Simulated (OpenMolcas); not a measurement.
**Os⁵⁺ among point charges: CASSCF and CASPT2 levels and susceptibility**

How does a field of 4 point charges split the states of Os⁵⁺, and what χT follows?

Method: state-averaged CASSCF and CASPT2, spin-orbit coupling by RASSI with atomic mean-field integrals. Code: OpenMolcas 26.06.

## Step 1: The system

| Quantity | Value |
| --- | --- |
| Species | Os⁵⁺ (osmium, Z = 76, 71 electrons) |
| Basis | ANO-RCC-VTZP [8s7p5d3f2g1h], 104 functions |
| Scalar Hamiltonian | DKH2, point nucleus |
| Inactive shells | 1s 2s 2p 3s 3p 3d 4s 4p 4d 4f 5s 5p |
| Active space | 3 electrons in 5 orbitals (5d) |
| Some configurations of this space | 5d³ |
| Orbitals | optimised for each spin and parity, averaged over all roots |

Outer shells as boxes (Hund's rule):

5d3
```
5d [↑ ][↑ ][↑ ][  ][  ]
```

The ion sits among 4 point charges of -2 e arranged as a tetrahedron (Td), 1.68 Å from the ion.

The work runs as a chain of OpenMolcas steps in one folder; each step below is one input file. Labels, J, g values, rates, χT and fits are worked out afterwards by a script from the matrices that RASSI stores.

## Step 2: GATEWAY and SEWARD: basis and integrals

Contents of a.inp:

```
&GATEWAY
Coord
1

Os 0.0 0.0 0.0
Basis=ANO-RCC-VTZP
Group=NoSym
NoMove
AngMom=0.0 0.0 0.0
AMFI
XField
4 Angstrom 0
0.969948 0.969948 0.969948 -2.000000
0.969948 -0.969948 -0.969948 -2.000000
-0.969948 0.969948 -0.969948 -2.000000
-0.969948 -0.969948 0.969948 -2.000000
&SEWARD
```

The run is started by

```bash
$ OMP_NUM_THREADS=1 MOLCAS_MEM=1689 MOLCAS_PROJECT=a pymolcas a.inp > a.log
```

Log:

```text
Basis set label: OS.ANO-RCC...8S7P5D3F2G1H.

      Electronic valence basis set:
      ------------------
      Associated Effective Charge  76.000000 au
      Associated Actual Charge     76.000000 au
      Nuclear Model: Point charge

      Shell  nPrim  nBasis  Cartesian Spherical Contaminant
         s      24       8        X
         p      21       7        X
         d      15       5                 X
         f      11       3                 X
         g       4       2                 X
         h       2       1                 X
                  Relativistic Douglas-Kroll-Hess integrals:
                    - DKH order of Hamiltonian: 2
                    - DKH order of Properties : 0
                  Atomic mean-field integrals
```

## Step 3: CASSCF: quartets, 10 roots

Contents of a.inp:

```
&RASSCF
FileOrb=start.orb
Symmetry=1
Spin=4
nActEl=3 0 0
Inactive=34
Ras2=5
CIRoot=10 10 1
SDav=10
CIMx=300
Iter=120 100
PrWF=0.3
OrbListing=Nothing
MaxOrb=0
>>> COPY $Project.JobIph JOB001
```

start.orb holds the contracted functions of the basis, ordered by shell, or the orbitals of the step before.

Log:

```text
Wave function specifications:
      -----------------------------

      Number of closed shell electrons          68
      Number of electrons in active shells       3
      Max number of holes in RAS1 space          0
      Max nr of electrons in RAS3 space          0
      Number of inactive orbitals               34
      Number of active orbitals                  5
      Number of secondary orbitals              65
      Spin quantum number                      1.5
      State symmetry                             1
Orbital specifications:
      -----------------------

      Symmetry species                           1
                                                 a
      Frozen orbitals                            0
      Inactive orbitals                         34
      Active orbitals                            5
      RAS1 orbitals                              0
      RAS2 orbitals                              5
      RAS3 orbitals                              0
      Secondary orbitals                        65
      Deleted orbitals                           0
      Number of basis functions                104
      Number of CSFs                            10
      Number of root(s) required                10
      Iter CI   SX   CI       RASSCF       Energy    max ROT     max BLB   max BLB  Level Ln srch  Step   QN
          iter iter root      energy       change     param      element    value   shift minimum  type update
 Nr of preliminary CI iterations:   1
      Total energies have been shifted. Add               -17000.00 au
        1   1   14    0  -244.50958114    0.00E+00   2.32E-01*  32  46 1 -3.52E-01*  0.07   0.00    SX    NO
        2   1   13    0  -244.85580860   -3.46E-01*  3.33E-02   27  65 1 -2.22E-01*  0.15   0.00    SX    NO
        3   1   13    0  -244.87233040   -1.65E-02*  1.82E-02   25  70 1 -1.86E-01*  0.11   0.00    SX    NO
        4   1   13    0  -244.87873588   -6.41E-03*  1.41E-02   25  70 1  1.57E-01*  0.15   0.00    SX    NO
        5   1   12    0  -244.88323219   -4.50E-03*  6.17E-03   25  70 1 -1.33E-01*  0.11   0.54    LS   YES
        6   1   10    0  -244.89505617   -1.18E-02*  3.99E-04   25  63 1  6.74E-03*  0.13   1.05    QN   YES
        7   1    9    0  -244.89508675   -3.06E-05* -1.06E-04   34  35 1  1.20E-04*  0.13   1.01    QN   YES
        8   1    7    0  -244.89508682   -6.82E-08* -2.18E-05   33  38 1  2.88E-05   0.13   1.23    QN   YES
        9   1    3    0  -244.89508682   -2.63E-09   6.33E-07   33  38 1  2.01E-06   0.13   1.01    QN   YES
      Convergence after  9 iterations
       10   1    3    0  -244.89508682   -1.82E-11   6.33E-07   34  35 1  4.07E-07   0.13   1.01    QN   YES
      Natural orbitals and occupation numbers for root  1
      sym 1:   0.054039   0.054039   0.945961   0.945961   1.000000
      Natural orbitals and occupation numbers for root  2
      sym 1:   0.024037   0.975963   0.975963   0.024037   1.000000
      Natural orbitals and occupation numbers for root  3
      sym 1:   0.970044   0.029956   1.000000   0.029956   0.970044
::    RASSCF root number  1 Total energy: -17244.93446442
::    RASSCF root number  2 Total energy: -17244.93446442
::    RASSCF root number  3 Total energy: -17244.93446442
::    RASSCF root number  4 Total energy: -17244.90671346
::    RASSCF root number  5 Total energy: -17244.90671346
::    RASSCF root number  6 Total energy: -17244.90671346
::    RASSCF root number  7 Total energy: -17244.87533259
::    RASSCF root number  8 Total energy: -17244.85066734
::    RASSCF root number  9 Total energy: -17244.85066734
::    RASSCF root number 10 Total energy: -17244.85066734
```

## Step 4: CASSCF: doublets, 40 roots

Contents of a.inp:

```
&RASSCF
FileOrb=start.orb
Symmetry=1
Spin=2
nActEl=3 0 0
Inactive=34
Ras2=5
CIRoot=40 40 1
SDav=40
CIMx=300
Iter=120 100
PrWF=0.3
OrbListing=Nothing
MaxOrb=0
>>> COPY $Project.JobIph JOB002
```

Log:

```text
Wave function specifications:
      -----------------------------

      Number of closed shell electrons          68
      Number of electrons in active shells       3
      Max number of holes in RAS1 space          0
      Max nr of electrons in RAS3 space          0
      Number of inactive orbitals               34
      Number of active orbitals                  5
      Number of secondary orbitals              65
      Spin quantum number                      0.5
      State symmetry                             1
Orbital specifications:
      -----------------------

      Symmetry species                           1
                                                 a
      Frozen orbitals                            0
      Inactive orbitals                         34
      Active orbitals                            5
      RAS1 orbitals                              0
      RAS2 orbitals                              5
      RAS3 orbitals                              0
      Secondary orbitals                        65
      Deleted orbitals                           0
      Number of basis functions                104
      Number of CSFs                            40
      Number of root(s) required                40
      Iter CI   SX   CI       RASSCF       Energy    max ROT     max BLB   max BLB  Level Ln srch  Step   QN
          iter iter root      energy       change     param      element    value   shift minimum  type update
 Nr of preliminary CI iterations:   1
      Total energies have been shifted. Add               -17000.00 au
        1   1   11    0  -244.80051958    0.00E+00  -1.15E-02   39  56 1 -6.53E-03*  0.12   0.00    SX    NO
        2   1   11    0  -244.80091744   -3.98E-04*  8.66E-04   34  46 1 -3.76E-03*  0.12   0.00    SX    NO
        3   1    9    0  -244.80092356   -6.12E-06*  3.64E-04   30  63 1 -2.37E-03*  0.12   0.00    SX    NO
        4   1    9    0  -244.80092466   -1.11E-06*  2.09E-04   30  70 1 -2.08E-03*  0.12   0.00    SX    NO
        5   1    9    0  -244.80092542   -7.53E-07*  9.66E-05   30  70 1  1.81E-03*  0.12   0.54    LS   YES
        6   1    7    0  -244.80092762   -2.20E-06* -5.69E-06   34  46 1 -2.37E-05   0.12   1.00    QN   YES
        7   1    4    0  -244.80092762   -7.97E-10  -2.19E-06   34  46 1 -2.92E-06   0.12   1.21    QN   YES
      Convergence after  7 iterations
        8   1    4    0  -244.80092762   -5.46E-11  -2.19E-06   16  50 1  1.35E-07   0.12   1.21    QN   YES
      Natural orbitals and occupation numbers for root  1
      sym 1:   0.066757   0.044029   1.864607   0.034468   0.990137
      Natural orbitals and occupation numbers for root  2
      sym 1:   0.030079   0.052807   0.990137   0.062368   1.864607
      Natural orbitals and occupation numbers for root  3
      sym 1:   0.081986   0.124861   0.846126   0.986528   0.960499
::    RASSCF root number  1 Total energy: -17244.88720129
::    RASSCF root number  2 Total energy: -17244.88720129
::    RASSCF root number  3 Total energy: -17244.86262910
::    RASSCF root number  4 Total energy: -17244.86262910
::    RASSCF root number  5 Total energy: -17244.86262910
::    RASSCF root number  6 Total energy: -17244.86107965
::    RASSCF root number  7 Total energy: -17244.86107965
::    RASSCF root number  8 Total energy: -17244.86107965
::    RASSCF root number  9 Total energy: -17244.84224231
::    RASSCF root number 10 Total energy: -17244.84224231
::    RASSCF root number 11 Total energy: -17244.84224231
::    RASSCF root number 12 Total energy: -17244.84119660
::    RASSCF root number 13 Total energy: -17244.82851345
::    RASSCF root number 14 Total energy: -17244.82851345
::    RASSCF root number 15 Total energy: -17244.82851345
::    RASSCF root number 16 Total energy: -17244.82354072
::    RASSCF root number 17 Total energy: -17244.82354072
::    RASSCF root number 18 Total energy: -17244.82354072
::    RASSCF root number 19 Total energy: -17244.81723362
::    RASSCF root number 20 Total energy: -17244.81723362
::    RASSCF root number 21 Total energy: -17244.80342008
::    RASSCF root number 22 Total energy: -17244.80342008
::    RASSCF root number 23 Total energy: -17244.80342008
::    RASSCF root number 24 Total energy: -17244.80164982
::    RASSCF root number 25 Total energy: -17244.80164982
::    RASSCF root number 26 Total energy: -17244.80164982
::    RASSCF root number 27 Total energy: -17244.79689793
::    RASSCF root number 28 Total energy: -17244.79689793
::    RASSCF root number 29 Total energy: -17244.76833963
::    RASSCF root number 30 Total energy: -17244.76833963
```

## Step 5: RASSI: spin-orbit coupling between the states

Contents of a.inp:

```
&RASSI
NrOfJobIphs=2 10 40
1 2 3 4 5 6 7 8 9 10
1 2 3 4 5 6 7 8 9 10 11 12 13 14 15 16 17 18 19 20 21 22 23 24 25 26 27
28 29 30 31 32 33 34 35 36 37 38 39 40
IphNames
JOB001
JOB002
EJob
SpinOrbit
DIPRint=1.0
SOCoupling=1000.0
Subsets=2
Property=9
'ANGMOM' 1 'ANGMOM' 2 'ANGMOM' 3 'MLTPL  1' 1 'MLTPL  1' 2 'MLTPL  1' 3
'AMFI' 1 'AMFI' 2 'AMFI' 3
SOProperty=3
'ANGMOM' 1 'ANGMOM' 2 'ANGMOM' 3
```

Log:

```text
SPIN-FREE ENERGIES:
  (Shifted by EMIN (a.u.) =     -17244.9344644161)

 SF State       Relative EMIN(au)   Rel lowest level(eV)    D:o, cm**(-1)      L_eff

     1             0.0000000000        0.0000000000              0.0000         2.9
     2             0.0000000000        0.0000000000              0.0000         2.9
     3             0.0000000000        0.0000000000              0.0000         2.9
     4             0.0277509594        0.7551420763           6090.6316         3.0
     5             0.0277509594        0.7551420763           6090.6316         3.0
     6             0.0277509594        0.7551420763           6090.6316         3.0
    11             0.0472631305        1.2860952996          10373.0581         4.0
    12             0.0472631305        1.2860952996          10373.0581         4.0
     7             0.0591318217        1.6090588408          12977.9348         3.0
    13             0.0718353181        1.9547385875          15766.0300         4.3
    14             0.0718353181        1.9547385875          15766.0300         4.3
    15             0.0718353181        1.9547385875          15766.0300         4.3
    16             0.0733847699        1.9969013174          16106.0953         3.8
    17             0.0733847699        1.9969013174          16106.0953         3.8
    18             0.0733847699        1.9969013174          16106.0953         3.8
    10             0.0837970738        2.2802345404          18391.3319         1.1
     9             0.0837970738        2.2802345404          18391.3319         1.1
     8             0.0837970738        2.2802345404          18391.3319         1.1
    19             0.0922221070        2.5094913746          20240.4129         2.8
    20             0.0922221070        2.5094913746          20240.4129         2.8
    21             0.0922221070        2.5094913746          20240.4129         2.8
    22             0.0932678154        2.5379465486          20469.9194         3.9
    23             0.1059509621        2.8830725517          23253.5483         4.3
    24             0.1059509621        2.8830725517          23253.5483         4.3
    25             0.1059509621        2.8830725517          23253.5483         4.3
    26             0.1109237000        3.0183876458          24344.9382         4.5
    27             0.1109237000        3.0183876458          24344.9382         4.5
    28             0.1109237000        3.0183876458          24344.9382         4.5
    29             0.1172307986        3.1900125417          25729.1863         4.0
    30             0.1172307986        3.1900125417          25729.1863         4.0
    31             0.1310443391        3.5658981260          28760.9080         3.1
    32             0.1310443391        3.5658981260          28760.9080         3.1
    33             0.1310443391        3.5658981260          28760.9080         3.1
    34             0.1328146008        3.6140694013          29149.4355         4.2
    35             0.1328146008        3.6140694013          29149.4355         4.2
    36             0.1328146008        3.6140694013          29149.4355         4.2
    37             0.1375664899        3.7433748908          30192.3547         3.4
    38             0.1375664899        3.7433748908          30192.3547         3.4
    39             0.1661247829        4.5204856330          36460.1755         2.9
    40             0.1661247829        4.5204856330          36460.1755         2.9
Eigenvalues of complex Hamiltonian:
   -----------------------------------
  (Shifted by EMIN (a.u.) =     -17244.9344644161)

 SO State       Relative EMIN(au)   Rel lowest level(eV)    D:o, cm**(-1)     J-value

     1            -0.0443963326        0.0000000000              0.0000         1.6
     2            -0.0443963326        0.0000000001              0.0000         1.2
     3            -0.0443963326        0.0000000000              0.0000         1.6
     4            -0.0443963326        0.0000000001              0.0000         1.2
     5            -0.0225165805        0.5953783851           4802.0505         2.0
     6            -0.0225165805        0.5953783851           4802.0505         2.0
     7            -0.0104276573        0.9243347435           7455.2625         2.1
     8            -0.0104276573        0.9243347435           7455.2625         2.4
     9            -0.0104276573        0.9243347435           7455.2625         2.1
    10            -0.0104276573        0.9243347435           7455.2625         2.4
    11             0.0080821305        1.4280117279          11517.6913         3.0
    12             0.0080821305        1.4280117279          11517.6913         3.0
    13             0.0095497876        1.4679487127          11839.8048         2.9
    14             0.0095497876        1.4679487127          11839.8048         2.5
    15             0.0095497876        1.4679487127          11839.8048         2.9
    16             0.0095497876        1.4679487127          11839.8048         2.5
    17             0.0140651868        1.5908189832          12830.8204         2.7
    18             0.0140651868        1.5908189832          12830.8204         2.7
    19             0.0216637141        1.7975854469          14498.5044         2.6
    20             0.0216637141        1.7975854469          14498.5044         3.4
    21             0.0216637141        1.7975854469          14498.5044         2.6
    22             0.0216637141        1.7975854469          14498.5044         3.4
    23             0.0235359468        1.8485314931          14909.4120         3.2
    24             0.0235359468        1.8485314931          14909.4120         3.2
    25             0.0382988007        2.2502492126          18149.4839         3.0
    26             0.0382988007        2.2502492126          18149.4839         3.0
    27             0.0382988007        2.2502492125          18149.4839         3.1
    28             0.0382988007        2.2502492125          18149.4839         3.1
    29             0.0451423349        2.4364712636          19651.4660         2.4
    30             0.0451423349        2.4364712635          19651.4660         2.7
    31             0.0451423349        2.4364712636          19651.4660         2.4
    32             0.0451423349        2.4364712635          19651.4660         2.7
    33             0.0481381296        2.5179909927          20308.9670         1.4
    34             0.0481381296        2.5179909927          20308.9670         1.4
    35             0.0602567935        2.8477566358          22968.7063         2.6
    36             0.0602567935        2.8477566357          22968.7063         3.4
    37             0.0602567935        2.8477566357          22968.7063         3.4
    38             0.0602567935        2.8477566358          22968.7063         2.6
    39             0.0647992013        2.9713618495          23965.6496         2.7
    40             0.0647992013        2.9713618495          23965.6496         2.7
    41             0.0661034821        3.0068531380          24251.9061         3.2
Weights of the five most important spin-orbit-free states for each spin-orbit state.

 SO State  Total energy (au)           Spin-free states, spin, and weights
 -------------------------------------------------------------------------------------------------------
    1        -0.044396       3 1.5  0.3033    1 1.5  0.1788    2 1.5  0.1582    5 1.5  0.0788    6 1.5  0.0778
    2        -0.044396       1 1.5  0.2613    2 1.5  0.2487    3 1.5  0.1303    4 1.5  0.0928    6 1.5  0.0573
    3        -0.044396       3 1.5  0.2910    2 1.5  0.1789    1 1.5  0.1704    5 1.5  0.0865    6 1.5  0.0705
    4        -0.044396       2 1.5  0.2679    1 1.5  0.2433    3 1.5  0.1291    4 1.5  0.0923   11 0.5  0.0541
    5        -0.022517       3 1.5  0.2921    2 1.5  0.2921    1 1.5  0.2921    4 1.5  0.0303    5 1.5  0.0303
    6        -0.022517       2 1.5  0.2921    3 1.5  0.2921    1 1.5  0.2921    5 1.5  0.0303    4 1.5  0.0303
    7        -0.010428       3 1.5  0.3021    6 1.5  0.1549    1 1.5  0.1525    2 1.5  0.1275    5 1.5  0.1210
    8        -0.010428       2 1.5  0.2023    1 1.5  0.1926    3 1.5  0.1872    4 1.5  0.1556    5 1.5  0.1126
    9        -0.010428       2 1.5  0.2890    3 1.5  0.1683    5 1.5  0.1306    1 1.5  0.1248    6 1.5  0.1172
   10        -0.010428       1 1.5  0.3062    2 1.5  0.1574    4 1.5  0.1521    3 1.5  0.1186    6 1.5  0.1041
   11         0.008082       2 1.5  0.2469    3 1.5  0.2469    1 1.5  0.2469   22 0.5  0.0824    4 1.5  0.0511
   12         0.008082       2 1.5  0.2469    3 1.5  0.2469    1 1.5  0.2469   22 0.5  0.0824    4 1.5  0.0511
```

These steps took 18 s in all on 1 thread of Arm Neoverse V2, shared host.

Spin-free states, with their symmetry labels:

```tsv
state	degeneracy	E (cm-1)	free-ion L (%)
4T1	3	0	F (98)
4T2	3	6091	F (100)
2E	2	10373	G (51)
4A2	1	12978	F (100)
2T1	3	15766	G (60)
2T2	3	16106	G (77)
4T1	3	18391	P (98)
2T1	3	20240	P (65)
2A1	1	20470	G (100)
2T2	3	23254	H (64)
2T1	3	24345	H (70)
2E	2	25729	H (59)
2T2	3	28761	D (70)
2T1	3	29149	H (59)
2E	2	30192	G (46)
2T2	3	36460	F (94)
2T1	3	37737	F (86)
2A2	1	38089	F (100)
2E	2	57001	D (99)
2T2	3	57237	D (93)
```

With spin-orbit coupling:

```tsv
E (cm-1)	Degeneracy	Label	2S+1	g
0.0	4	Γ8	4	
4802	2	Γ7	4	1.93 1.93 1.93
7455	4	Γ8	4	
11518	2	Γ6	4	1.59 1.59 1.59
11840	4	Γ8	4	
12831	2	Γ7	4	3.60 3.60 3.60
14499	4	Γ8	2	
14909	2	Γ6	4	0.16 0.16 0.16
18149	4	Γ8	2	
19651	4	Γ8	4	
20309	2	Γ6	4	2.18 2.18 2.18
22969	4	Γ8	4	
23966	2	Γ7	2	2.52 2.52 2.52
24252	2	Γ6	2	0.02 0.02 0.02
25535	4	Γ8	2	
27926	2	Γ6	2	1.48 1.48 1.48
28308	2	Γ7	4	2.49 2.49 2.49
28358	4	Γ8	4	
29655	4	Γ8	2	
32487	4	Γ8	2	
32730	2	Γ6	2	1.13 1.13 1.13
34251	4	Γ8	2	
35007	2	Γ6	2	3.13 3.13 3.13
35462	2	Γ7	2	3.33 3.33 3.33
```

Principal g values are given for doublets only; a zero marks a field direction without first-order Zeeman splitting.

Powder χT (cm³ K/mol): 0.10 at 2 K, 0.10 at 5 K, 0.10 at 10 K, 0.10 at 20 K, 0.10 at 50 K, 0.11 at 100 K, 0.11 at 150 K, 0.12 at 200 K, 0.12 at 250 K, 0.13 at 300 K.

A ligand-field fit to the states below 45000 cm-1 gives 10Dq = -7054 cm-1, B = 879 cm-1 and C = 3717 cm-1 (C/B = 4.23), with a deviation of 147 cm-1.

(Part 1 of 2 ends here.)
